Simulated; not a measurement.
# KBr3: candidate structures, part 2 of 2

Aim: relax 2 candidate structures of KBr3 by the same steps and rank them by energy.

DFT r2SCAN, scalar-relativistic, plane waves, PAW. The steps go on from the part before.

**7. Full relaxation (candidate B)**

The input, input.yaml:

```yaml
crystal:
  lattice:
    - [4.9982885439, 0.0, 0.0]
    - [0.0, 4.9982885439, 0.0]
    - [0.0, 0.0, 4.9982885439]
  atoms:
    - { symbol: K, position: [0.0, 0.0, 0.0] }
    - { symbol: Br, position: [0.0, 0.5, 0.5] }
    - { symbol: Br, position: [0.5, 0.0, 0.5] }
    - { symbol: Br, position: [0.5, 0.5, 0.0] }
basis:
  ecutwfc: 500
kpoints:
  mp_grid: { grid: [10, 10, 10] }
hamiltonian:
  xc: r2scan
scf:
  occupations: { method: gaussian, width: 0.1 }
output:
  forces: true
  stress: true
  eigenvalues: true
relax:
  adjacent_minimum: "off"
  f_tol: 0.01
  max_steps: 80
  cell: { stress_tol: 0.05 }
```

The run is started by

```bash
dft run input.yaml --threads 1 --pin off --max-ram 2560MiB --backend cpu --events-out ev --progress --plain --runs-dir out
```

The program printed:

```text
Warning: RAYON_NUM_THREADS=1 ignored (pool sized by the plan → 1); use --threads N
Engine: dft, aarch64-unknown-linux-gnu
Pseudopotentials: kind: paw
Pseudopotential: K, paw, valence charge 9, recommended cutoff 500 eV (meta_gga), K.paw
Pseudopotential: Br, paw, valence charge 7, recommended cutoff 500 eV (meta_gga), Br.paw
Functional definition: r2SCAN
  parameter k0 = 0.174
  parameter k1 = 0.065
  parameter a1 = 4.9479
  exchange = r2scan_x(k0 = k0, k1 = k1, a1 = a1)
  correlation = r2scan_c
Crystal: 4 atoms, lattice volume = 124.872 Å³
Basis set: ecut = 500 eV, 3191 PW (Γ), exchange–correlation on 160×160×160 points (64 copies of the dense FFT grid, shifted against one another)
Bands: 19, of which v1, the nominal top of the filled ones, is band 15 counted from 1 (14 counted from 0)
Symmetry: 48 space group operations
Space group: Pm-3m (ITA 221), of the structure as read, at distance tolerance 5.0e-5 Å
k-points: 56 of 1000
Non-local potential: K, projectors of the file, l = 0: 3, l = 1: 2, l = 2: 2
Non-local potential: Br, projectors of the file, l = 0: 2, l = 1: 2, l = 2: 2
PAW form: soft (Blöchl's): semilocal exchange-correlation on the pseudo side does not see the compensation charge
PAW frozen core: K, regenerated for the run's functional (the file was generated under x = pbe(κ = 0.804, μ = 0.2195149727645171), c = pbe(β = 0.06672455060314922))
PAW frozen core: Br, regenerated for the run's functional (the file was generated under x = pbe(κ = 0.804, μ = 0.2195149727645171), c = pbe(β = 0.06672455060314922))
PAW one-centre angular grid: K, 302 points (default); XC on 160 Gauss nodes
PAW one-centre angular grid: Br, 302 points (default); XC on 160 Gauss nodes
Initial density: superposition of atomic densities (neutral atoms: chi_scale 0, normalization atom), corrected by the library's trained network
Initial wavefunctions: pseudopotential atomic-orbital guess
Functional: x = r2scan, c = r2scan; τ floored in thin density (d = 2e-4 eV/Å³)
SCF iter   1: F=—  HF=-9923.516061 eV  |F-HF|=—  |Δ(HF+E_count)|=         —  Δρ=2.56e-3  dr2=5.68e-3  dr2_τ=1.58e-3  ethr=1.77e-3  ⟨swp⟩=7.7  Hψ=6002  notcnv=0
preconditioner: auto → Kerker (q_TF=auto, 2.151 Å⁻¹)  [metal: Δε(μ)=0.033 eV  Ē_g=12.371 eV  σ=0.100 eV  W_gap=0.18  n_scr=18 (ndim 8)  ℏωp=17.6 eV  f_vac=0.000  D(μ)=10.11/eV (n_scr^D=122)]
SCF iter   2: F=—  HF=-9923.527464 eV  |F-HF|=—  |Δ(HF+E_count)|=   1.14e-2  Δρ=1.33e-3  dr2=1.83e-3  dr2_τ=4.92e-5  ethr=1.89e-5  ⟨swp⟩=2.0  Hψ=2482  notcnv=0
SCF iter   3: F=—  HF=-9923.527194 eV  |F-HF|=—  |Δ(HF+E_count)|=   2.70e-4  Δρ=3.08e-4  dr2=1.58e-4  dr2_τ=6.80e-6  ethr=6.10e-6  ⟨swp⟩=2.2  Hψ=1559  notcnv=0
SCF iter   4: F=—  HF=-9923.527204 eV  |F-HF|=—  |Δ(HF+E_count)|=   1.08e-5  Δρ=1.26e-4  dr2=3.07e-5  dr2_τ=1.92e-6  ethr=5.25e-7  ⟨swp⟩=2.9  Hψ=2011  notcnv=0
SCF iter   5: F=—  HF=-9923.527202 eV  |F-HF|=—  |Δ(HF+E_count)|=   2.32e-6  Δρ=5.23e-5  dr2=3.95e-6  dr2_τ=1.49e-7  ethr=1.02e-7  ⟨swp⟩=2.7  Hψ=1872  notcnv=0
SCF iter   6: F=—  HF=-9923.527203 eV  |F-HF|=—  |Δ(HF+E_count)|=   7.16e-7  Δρ=1.98e-5  dr2=5.65e-7  dr2_τ=1.20e-8  ethr=1.32e-8  ⟨swp⟩=2.6  Hψ=1810  notcnv=0
SCF iter   7: F=-9923.527203 eV  HF=-9923.527203 eV  |F-HF|=9.83e-9  |Δ(HF+E_count)|=   6.92e-8  Δρ=2.63e-6  dr2=3.14e-8  dr2_τ=5.96e-10  ethr=3.33e-10  ⟨swp⟩=7.5  Hψ=5643  notcnv=0
SCF 1 converged in 7 iterations: F = -9923.527203 eV  dr2 = 3.14e-8
relax step   1: F+E_penalty+E_count = -9923.52720295 eV  Δ(F+E_penalty+E_count) = +0.000e0 eV  max|allowed force component| = 1.192e-29 eV/Å  Δτ_max = 0.0000 Å  P = -0.920 GPa  Ω = 124.872 Å³  (7 SCF iters, dr2 threshold 1.00e-7 eV, accepted)
Crystal: 4 atoms, lattice volume = 121.807 Å³
Basis set: ecut = 500 eV, 3071 PW (Γ), exchange–correlation on 160×160×160 points (64 copies of the dense FFT grid, shifted against one another)
Initial density: handed on by an earlier stage of this run
Initial wavefunctions: those handed on with the density
iter 1 solved again at ethr=4.68e-6 eV; its pass at ethr=3.10e-3 eV (dr2=1.40e-3 eV) is discarded
SCF iter   1: F=—  HF=-9923.530401 eV  |F-HF|=—  |Δ(HF+E_count)|=         —  Δρ=6.83e-4  dr2=1.56e-3  dr2_τ=4.97e-3  ethr=4.68e-6  ⟨swp⟩=2.0  Hψ=6804  notcnv=0
preconditioner: auto → Kerker (q_TF=auto, 2.160 Å⁻¹)  [metal: Δε(μ)=0.038 eV  Ē_g=12.441 eV  σ=0.100 eV  W_gap=0.21  n_scr=18 (ndim 8)  ℏωp=17.8 eV  f_vac=0.000  D(μ)=9.63/eV (n_scr^D=92)]
SCF iter   2: F=—  HF=-9923.541727 eV  |F-HF|=—  |Δ(HF+E_count)|=   1.13e-2  Δρ=4.87e-4  dr2=1.14e-3  dr2_τ=3.62e-6  ethr=4.68e-6  ⟨swp⟩=2.0  Hψ=2128  notcnv=0
SCF iter   3: F=—  HF=-9923.541129 eV  |F-HF|=—  |Δ(HF+E_count)|=   5.98e-4  Δρ=3.28e-4  dr2=1.84e-4  dr2_τ=1.69e-5  ethr=3.80e-6  ⟨swp⟩=2.4  Hψ=1837  notcnv=0
SCF iter   4: F=—  HF=-9923.541252 eV  |F-HF|=—  |Δ(HF+E_count)|=   1.23e-4  Δρ=1.50e-4  dr2=1.06e-4  dr2_τ=3.82e-6  ethr=6.13e-7  ⟨swp⟩=2.0  Hψ=1864  notcnv=0
SCF iter   5: F=—  HF=-9923.541226 eV  |F-HF|=—  |Δ(HF+E_count)|=   2.63e-5  Δρ=5.07e-5  dr2=5.00e-6  dr2_τ=2.95e-7  ethr=3.53e-7  ⟨swp⟩=2.6  Hψ=1758  notcnv=0
SCF iter   6: F=-9923.541227 eV  HF=-9923.541227 eV  |F-HF|=3.65e-8  |Δ(HF+E_count)|=   1.68e-6  Δρ=9.69e-6  dr2=1.05e-7  dr2_τ=7.19e-9  ethr=1.33e-9  ⟨swp⟩=6.1  Hψ=6208  notcnv=0
SCF 2 converged in 6 iterations: F = -9923.541227 eV  dr2 = 1.05e-7
relax step   2: F+E_penalty+E_count = -9923.54122742 eV  Δ(F+E_penalty+E_count) = -1.402e-2 eV  max|allowed force component| = 2.079e-30 eV/Å  Δτ_max = 0.0000 Å  P = -0.493 GPa  Ω = 121.807 Å³  energy of the carried Pulay correction = +3.959e-4 eV  (6 SCF iters, dr2 threshold 4.00e-7 eV, accepted)
Crystal: 4 atoms, lattice volume = 118.454 Å³
Basis set: ecut = 500 eV, 2969 PW (Γ), exchange–correlation on 160×160×160 points (64 copies of the dense FFT grid, shifted against one another)
iter 1 solved again at ethr=5.85e-6 eV; its pass at ethr=3.10e-3 eV (dr2=1.75e-3 eV) is discarded
SCF iter   1: F=—  HF=-9923.533064 eV  |F-HF|=—  |Δ(HF+E_count)|=         —  Δρ=7.64e-4  dr2=1.93e-3  dr2_τ=6.30e-3  ethr=5.85e-6  ⟨swp⟩=2.1  Hψ=6861  notcnv=0
preconditioner: auto → Kerker (q_TF=auto, 2.170 Å⁻¹)  [metal: Δε(μ)=0.041 eV  Ē_g=12.509 eV  σ=0.100 eV  W_gap=0.22  n_scr=18 (ndim 8)  ℏωp=18.1 eV  f_vac=0.000  D(μ)=9.10/eV (n_scr^D=92)]
SCF iter   2: F=—  HF=-9923.546951 eV  |F-HF|=—  |Δ(HF+E_count)|=   1.39e-2  Δρ=5.48e-4  dr2=1.41e-3  dr2_τ=4.39e-6  ethr=5.85e-6  ⟨swp⟩=2.0  Hψ=2128  notcnv=0
SCF iter   3: F=—  HF=-9923.546223 eV  |F-HF|=—  |Δ(HF+E_count)|=   7.28e-4  Δρ=3.59e-4  dr2=2.21e-4  dr2_τ=1.91e-5  ethr=4.69e-6  ⟨swp⟩=2.3  Hψ=1834  notcnv=0
SCF iter   4: F=—  HF=-9923.546366 eV  |F-HF|=—  |Δ(HF+E_count)|=   1.43e-4  Δρ=1.61e-4  dr2=1.20e-4  dr2_τ=4.12e-6  ethr=7.38e-7  ⟨swp⟩=2.0  Hψ=1841  notcnv=0
SCF iter   5: F=—  HF=-9923.546338 eV  |F-HF|=—  |Δ(HF+E_count)|=   2.82e-5  Δρ=5.29e-5  dr2=4.97e-6  dr2_τ=3.06e-7  ethr=3.99e-7  ⟨swp⟩=2.6  Hψ=1773  notcnv=0
SCF iter   6: F=-9923.546340 eV  HF=-9923.546340 eV  |F-HF|=2.33e-8  |Δ(HF+E_count)|=   1.91e-6  Δρ=1.09e-5  dr2=1.33e-7  dr2_τ=9.18e-9  ethr=1.33e-9  ⟨swp⟩=6.1  Hψ=6262  notcnv=0
SCF 3 converged in 6 iterations: F = -9923.546340 eV  dr2 = 1.33e-7
relax step   3: F+E_penalty+E_count = -9923.54633995 eV  Δ(F+E_penalty+E_count) = -5.113e-3 eV  max|allowed force component| = 1.941e-30 eV/Å  Δτ_max = 0.0000 Å  P = +0.063 GPa  Ω = 118.454 Å³  energy of the carried Pulay correction = +8.404e-4 eV  (6 SCF iters, dr2 threshold 4.00e-7 eV, accepted)
Crystal: 4 atoms, lattice volume = 118.824 Å³
iter 1 solved again at ethr=7.81e-8 eV; its pass at ethr=3.10e-3 eV (dr2=2.34e-5 eV) is discarded
SCF iter   1: F=—  HF=-9923.546138 eV  |F-HF|=—  |Δ(HF+E_count)|=         —  Δρ=9.34e-5  dr2=2.66e-5  dr2_τ=7.92e-5  ethr=7.81e-8  ⟨swp⟩=3.0  Hψ=7118  notcnv=0
preconditioner: auto → Kerker (q_TF=auto, 2.169 Å⁻¹)  [metal: Δε(μ)=0.037 eV  Ē_g=12.475 eV  σ=0.100 eV  W_gap=0.20  n_scr=18 (ndim 8)  ℏωp=18.0 eV  f_vac=0.000  D(μ)=9.25/eV (n_scr^D=92)]
SCF iter   2: F=—  HF=-9923.546364 eV  |F-HF|=—  |Δ(HF+E_count)|=   2.26e-4  Δρ=6.64e-5  dr2=1.91e-5  dr2_τ=4.26e-8  ethr=7.81e-8  ⟨swp⟩=2.0  Hψ=1918  notcnv=0
SCF iter   3: F=—  HF=-9923.546356 eV  |F-HF|=—  |Δ(HF+E_count)|=   8.83e-6  Δρ=4.27e-5  dr2=2.89e-6  dr2_τ=2.00e-7  ethr=6.38e-8  ⟨swp⟩=2.9  Hψ=1980  notcnv=0
SCF iter   4: F=—  HF=-9923.546360 eV  |F-HF|=—  |Δ(HF+E_count)|=   4.10e-6  Δρ=2.55e-5  dr2=2.40e-6  dr2_τ=6.15e-8  ethr=9.64e-9  ⟨swp⟩=2.0  Hψ=1893  notcnv=0
SCF iter   5: F=—  HF=-9923.546359 eV  |F-HF|=—  |Δ(HF+E_count)|=   4.72e-7  Δρ=7.25e-6  dr2=9.75e-8  dr2_τ=3.12e-9  ethr=8.01e-9  ⟨swp⟩=2.5  Hψ=1722  notcnv=0
SCF iter   6: F=-9923.546359 eV  HF=-9923.546359 eV  |F-HF|=8.55e-11  |Δ(HF+E_count)|=   3.57e-8  Δρ=1.38e-6  dr2=1.93e-9  dr2_τ=8.55e-11  ethr=3.30e-11  ⟨swp⟩=4.2  Hψ=5562  notcnv=0
SCF 4 converged in 6 iterations: F = -9923.546359 eV  dr2 = 1.93e-9
relax step   4: F+E_penalty+E_count = -9923.54635929 eV  Δ(F+E_penalty+E_count) = -1.934e-5 eV  max|allowed force component| = 1.437e-30 eV/Å  Δτ_max = 0.0000 Å  P = -0.003 GPa  Ω = 118.824 Å³  energy of the carried Pulay correction = +7.907e-4 eV  (6 SCF iters, dr2 threshold 9.90e-9 eV, accepted)
Basis set: ecut = 500 eV, 2969 PW (Γ), exchange–correlation on 144×144×144 points (64 copies of the dense FFT grid, shifted against one another)
Initial wavefunctions: pseudopotential atomic-orbital guess (no wavefunctions were taken with the density)
iter 1 solved again at ethr=1.50e-7 eV; its pass at ethr=3.10e-3 eV (dr2=4.51e-5 eV) is discarded
SCF iter   1: F=—  HF=-9923.545620 eV  |F-HF|=—  |Δ(HF+E_count)|=         —  Δρ=4.57e-5  dr2=2.04e-7  dr2_τ=1.37e-6  ethr=1.50e-7  ⟨swp⟩=4.0  Hψ=9431  notcnv=0
preconditioner: auto → Kerker (q_TF=auto, 2.169 Å⁻¹)  [metal: Δε(μ)=0.037 eV  Ē_g=12.478 eV  σ=0.100 eV  W_gap=0.21  n_scr=18 (ndim 8)  ℏωp=18.0 eV  f_vac=0.000  D(μ)=9.24/eV (n_scr^D=92)]
SCF iter   2: F=—  HF=-9923.545619 eV  |F-HF|=—  |Δ(HF+E_count)|=   2.92e-7  Δρ=2.40e-5  dr2=5.58e-8  dr2_τ=1.84e-7  ethr=6.81e-10  ⟨swp⟩=2.1  Hψ=1896  notcnv=0
SCF iter   3: F=—  HF=-9923.545620 eV  |F-HF|=—  |Δ(HF+E_count)|=   4.43e-7  Δρ=9.83e-7  dr2=8.05e-10  dr2_τ=1.67e-10  ethr=1.86e-10  ⟨swp⟩=2.0  Hψ=1912  notcnv=0
SCF iter   4: F=—  HF=-9923.545620 eV  |F-HF|=—  |Δ(HF+E_count)|=  9.44e-10  Δρ=4.18e-7  dr2=2.08e-10  dr2_τ=2.67e-11  ethr=2.68e-12  ⟨swp⟩=2.9  Hψ=1966  notcnv=0
SCF iter   5: F=-9923.545620 eV  HF=-9923.545620 eV  |F-HF|=3.64e-12  |Δ(HF+E_count)|=  8.19e-11  Δρ=7.16e-8  dr2=7.51e-12  dr2_τ=1.09e-12  ethr=1.00e-12  ⟨swp⟩=4.7  Hψ=5551  notcnv=0
SCF 5 converged in 5 iterations: F = -9923.545620 eV  dr2 = 7.51e-12
relax step   5: F+E_penalty+E_count = -9923.54561987 eV  Δ(F+E_penalty+E_count) = +7.394e-4 eV  max|allowed force component| = 1.611e-30 eV/Å  Δτ_max = 0.0000 Å  P = -0.006 GPa  Ω = 118.824 Å³  stress off target by 5.81e-3 GPa  SCF on the basis re-selected at this cell (its energy is not comparable with the rows above)  (5 SCF iters)
basis re-selected at this cell: Δ(F+E_penalty+E_count) = +7.394e-4 eV, ΔP = -0.003 GPa vs the last step (what re-selecting the basis moved, of the pressure what is left beyond the Pulay correction that the steps carried, after the strain that the cell walked since its last selection, with what the two solves' SCF thresholds leave and, on support functions, any second-order correction that the steps lacked; it is no measure of the basis error at this ecutwfc). The dense FFT grid was sized anew with the basis: this SCF ran on 36×36×36 points, the steps before it on 40×40×40, so part of this shift can come from that change (see relax.cell in the input reference). This SCF's stress stands 5.81e-3 GPa from its target on what of the cell is left free (relax.cell.stress_tol is 5.00e-2 GPa) and its largest allowed force component is 1.61e-30 eV/Å (relax.f_tol is 1.00e-2 eV/Å): within both
SCF converged after 5 iterations
Free energy (F): -9923.545620 eV
Harris-Foulkes:  -9923.545620 eV  (|F-HF|=3.64e-12)
Internal energy: -9923.499406 eV  (E = F + TS)
E sigma→0 (E₀):  -9923.522513 eV
Entropy (-TS):   -0.046214 eV (-11.554 meV/atom)
Fermi energy:    2.663263 eV
--- Per-component energies (eV) ---
  E_band       = -163.071911
  E_kinetic    = 652.319204
  E_local      = -1106.975927  (includes V_loc(G=0)·N_el)
  E_nonlocal   = 221.727841
  E_hartree    = 312.000282
  E_xc         = -882.187601
  E_vxc        = -524.584814  (∫ρ·V_xc dr)
  E_paw        = -7599.045917  (= ΣΔE_a)
  E_vpaw       = -57.842976  (= ΣTr[D̂ρ^β])
  E_aug_tail   = -0.000003  (compensation charges beyond the density's cutoff)
  E_vtau       = 28.284175  (kinetic-family band-sum trace: ∫τ·v_τ [+ j·A + Jᵃ·Aᵃ] dr)
  E_ewald      = -1520.666518
  E_core_change = -0.670766  (= ΣΔE_core)
  E_smearing   = -0.046214  (= −TS)
  E_closure    = 0.000000  (closes the sum)
  Σ components = -9923.545620   (vs F -9923.545620, Δ=0.00e0)
--- Forces (eV/Å), atoms counted from 1 ---
  atom   1  K      0.00000000     0.00000000    -0.00000000
  atom   2  Br    -0.00000000    -0.00000000     0.00000000
  atom   3  Br     0.00000000    -0.00000000    -0.00000000
  atom   4  Br    -0.00000000     0.00000000    -0.00000000
  max |Σ_I F_I| component: 7.40e-31 eV/Å
--- Stress (GPa, compression-positive) ---
       -0.005814       0.000000      -0.000000
        0.000000      -0.005814      -0.000000
       -0.000000      -0.000000      -0.005814
  P = ⅓ Tr σ = -0.0058 GPa (-0.058 kbar)
--- Band table (eV; the first three rows and the last of 56) ---
  k-point 0: bands = ["-26.9342", "-12.0888", "-10.9368", "-10.9368", "-9.6696", "-9.6696", "-9.6696", "-0.2222", "-0.2222", "-0.2222", "1.6818", "1.6818", "1.6818", "2.8297", "2.8297", "2.8297", "8.1662", "9.2008", "9.2008"]
  k-point 1: bands = ["-26.9341", "-12.0706", "-10.9707", "-10.9353", "-9.6689", "-9.6689", "-9.6578", "-0.1929", "-0.1929", "-0.1824", "1.6381", "1.6493", "1.6493", "2.6955", "2.7877", "2.7877", "8.3174", "9.2919", "9.3605"]
  k-point 2: bands = ["-26.9339", "-12.0183", "-11.0616", "-10.9312", "-9.6670", "-9.6670", "-9.6293", "-0.1093", "-0.1093", "-0.0619", "1.5284", "1.5541", "1.5541", "2.3469", "2.6845", "2.6845", "8.7276", "9.5510", "9.8019"]
  k-point 55: bands = ["-26.9314", "-11.3125", "-11.3125", "-11.3125", "-9.6978", "-9.6978", "-9.6978", "-1.2044", "-0.2279", "-0.2279", "-0.2279", "2.8158", "2.8158", "2.8158", "2.8589", "2.8589", "8.9630", "10.7954", "10.7954"]
--- Relaxed structure (4 steps of the walk, 4 accepted, 1 SCFs on fresh bases) ---
  F+E_penalty+E_count = -9923.54561987 eV   max|allowed force component| = 1.611e-30 eV/Å   (the final SCF, on the basis selected at the relaxed cell)
  cell:  # Å, volume = 118.8243 Å³
    - [4.916262421972345, 1.0271626370065257e-33, 1.4123486258839729e-33]
    - [3.209883240645392e-34, 4.916262421972345, 5.135813185032629e-34]
    - [-1.2839532962581572e-34, 5.135813185032629e-34, 4.916262421972345]
  atoms:
    - { symbol: K, position: [-3.21098233137682e-36, -3.0730104349624942e-37, 1.2041183743684946e-36] }
    - { symbol: Br, position: [-3.2109823317403146e-36, 0.5, 0.5] }
    - { symbol: Br, position: [0.5, 9.971605288112391e-37, 0.5] }
    - { symbol: Br, position: [0.5, 0.5, 1.2041183743852377e-36] }
```

It took 1.9 min on 1 thread of Arm Neoverse V1, shared host; peak memory 0.71 GiB.

The steps of the relaxation:

```csv
step,energy from step 1 (eV/cell),largest force component (eV/Å),pressure (GPa),volume (Å³)
1,0.0000,0.0000,-0.92,124.87
2,-0.0140,0.0000,-0.49,121.81
3,-0.0191,0.0000,0.06,118.45
4,-0.0192,0.0000,0.00,118.82
5,-0.0184,0.0000,-0.01,118.82
```

Step 1 is the start. Step 5 repeats the geometry before it on a plane-wave basis chosen anew for that cell, so its energy need not be comparable with the rows above.

|  | before | after | change |
| --- | --- | --- | --- |
| a (Å) | 4.998 | 4.916 | -1.6 % |
| b (Å) | 4.998 | 4.916 | -1.6 % |
| c (Å) | 4.998 | 4.916 | -1.6 % |
| volume (Å³/atom) | 31.22 | 29.71 | -4.8 % |
| shortest distance (Å) | 3.534 | 3.476 | -1.6 % |
| space group (0.01 Å) | Pm-3m | Pm-3m | same |

Forces and stress were held to the start's 48 operations: a distortion of lower symmetry was not tested.

**8. Changed: dr2_threshold 1.0e-11, scf.algorithm direct_min**

input.yaml, as its differences from that of step 7:

```diff
@@ -18,6 +18,8 @@
   occupations: { method: gaussian, width: 0.1 }
+  convergence: { dr2_threshold: 1.0e-11 }
+  algorithm: direct_min
 output:
   forces: true
+  eigenvalues: true
   stress: true
-  eigenvalues: true
 relax:
```

The run is started by

```bash
dft run input.yaml --threads 1 --pin off --max-ram 2560MiB --backend cpu --events-out ev --progress --plain --runs-dir out
```

The program printed (excerpt; [...] marks lines left out):

```text
Warning: RAYON_NUM_THREADS=1 ignored (pool sized by the plan → 1); use --threads N
[...]
[... 4 set-up lines as earlier in the session ...]
[...]
Crystal: 4 atoms, lattice volume = 124.872 Å³
Basis set: ecut = 500 eV, 3191 PW (Γ), exchange–correlation on 160×160×160 points (64 copies of the dense FFT grid, shifted against one another)
Bands: 19, of which v1, the nominal top of the filled ones, is band 15 counted from 1 (14 counted from 0)
[... 2 set-up lines as earlier in the session ...]
k-points: 56 of 1000
[...]
  P = ⅓ Tr σ = -0.0060 GPa (-0.060 kbar)
--- Band table (eV; the first three rows and the last of 56) ---
  k-point 0: bands = ["-26.9343", "-12.0888", "-10.9369", "-10.9369", "-9.6697", "-9.6697", "-9.6697", "-0.2222", "-0.2222", "-0.2222", "1.6817", "1.6817", "1.6817", "2.8296", "2.8296", "2.8296", "8.1661", "9.2007", "9.2007"]
[...]
--- Relaxed structure (4 steps of the walk, 4 accepted, 1 SCFs on fresh bases) ---
  F+E_penalty+E_count = -9923.54561967 eV   max|allowed force component| = 2.416e-30 eV/Å   (the final SCF, on the basis selected at the relaxed cell)
  cell:  # Å, volume = 118.8255 Å³
    - [4.916279384901726, 1.629015744627537e-33, -1.2839532962581572e-34]
    - [2.6561783816340627e-33, 4.916279384901726, 0.0]
    - [-1.2839532962581572e-34, 0.0, 4.916279384901726]
  atoms:
    - { symbol: K, position: [-4.013727914614596e-36, 9.407174801188133e-38, 1.204118374393706e-36] }
    - { symbol: Br, position: [1.204118374396025e-35, 0.5, 0.5] }
    - { symbol: Br, position: [0.5, 1.3985333202742822e-36, 0.5] }
    - { symbol: Br, position: [0.5, 0.5, 1.2041183743867705e-36] }
```

Run time: 5.7 min. Hardware: 1 thread of Arm Neoverse V1, shared host; peak memory 0.78 GiB.

```csv
run,ending,energy change,pressure (GPa),gap (eV),force (eV/Å),cycles,time
step 7,converged,0,0.0,0.00,0.00,-,1.9 min
variant,converged,0.0 meV/atom,0.0,0.00,0.00,-,5.7 min
```

With the changed convergence setting and solver the energy agrees within 0.5 meV/atom. Cost: 5.7 min against 1.9 min.

**9. What came out**

The summary covers parts 1 to 2.

Formation energies count from the elements, computed with the same settings in runs not shown here.

| candidate | start | space group at the end | atoms | volume (Å³/atom) | energy above the lowest (meV/atom) | gap on the mesh (eV) | formation energy (eV/atom) |
| --- | --- | --- | --- | --- | --- | --- | --- |
| A | structure listed in a database for this formula (P6_3/mmc, No. 194) | P6_3/mmc | 8 | 31.48 | 0.0 | 0.00 | -0.722 |
| B | Cu3Au (L1_2) type (Pm-3m, No. 221) | Pm-3m | 4 | 29.71 | 104.8 | 0.00 | -0.617 |

A (P6_3/mmc) is lowest, 105 meV/atom under B. Other structures, not tried here, may lie lower. With -0.72 eV/atom the lowest lies under the elements, which doesn't yet make it stable against other compounds of them. The final runs have no spin polarisation, so no magnetic state was tried and one may lie lower.
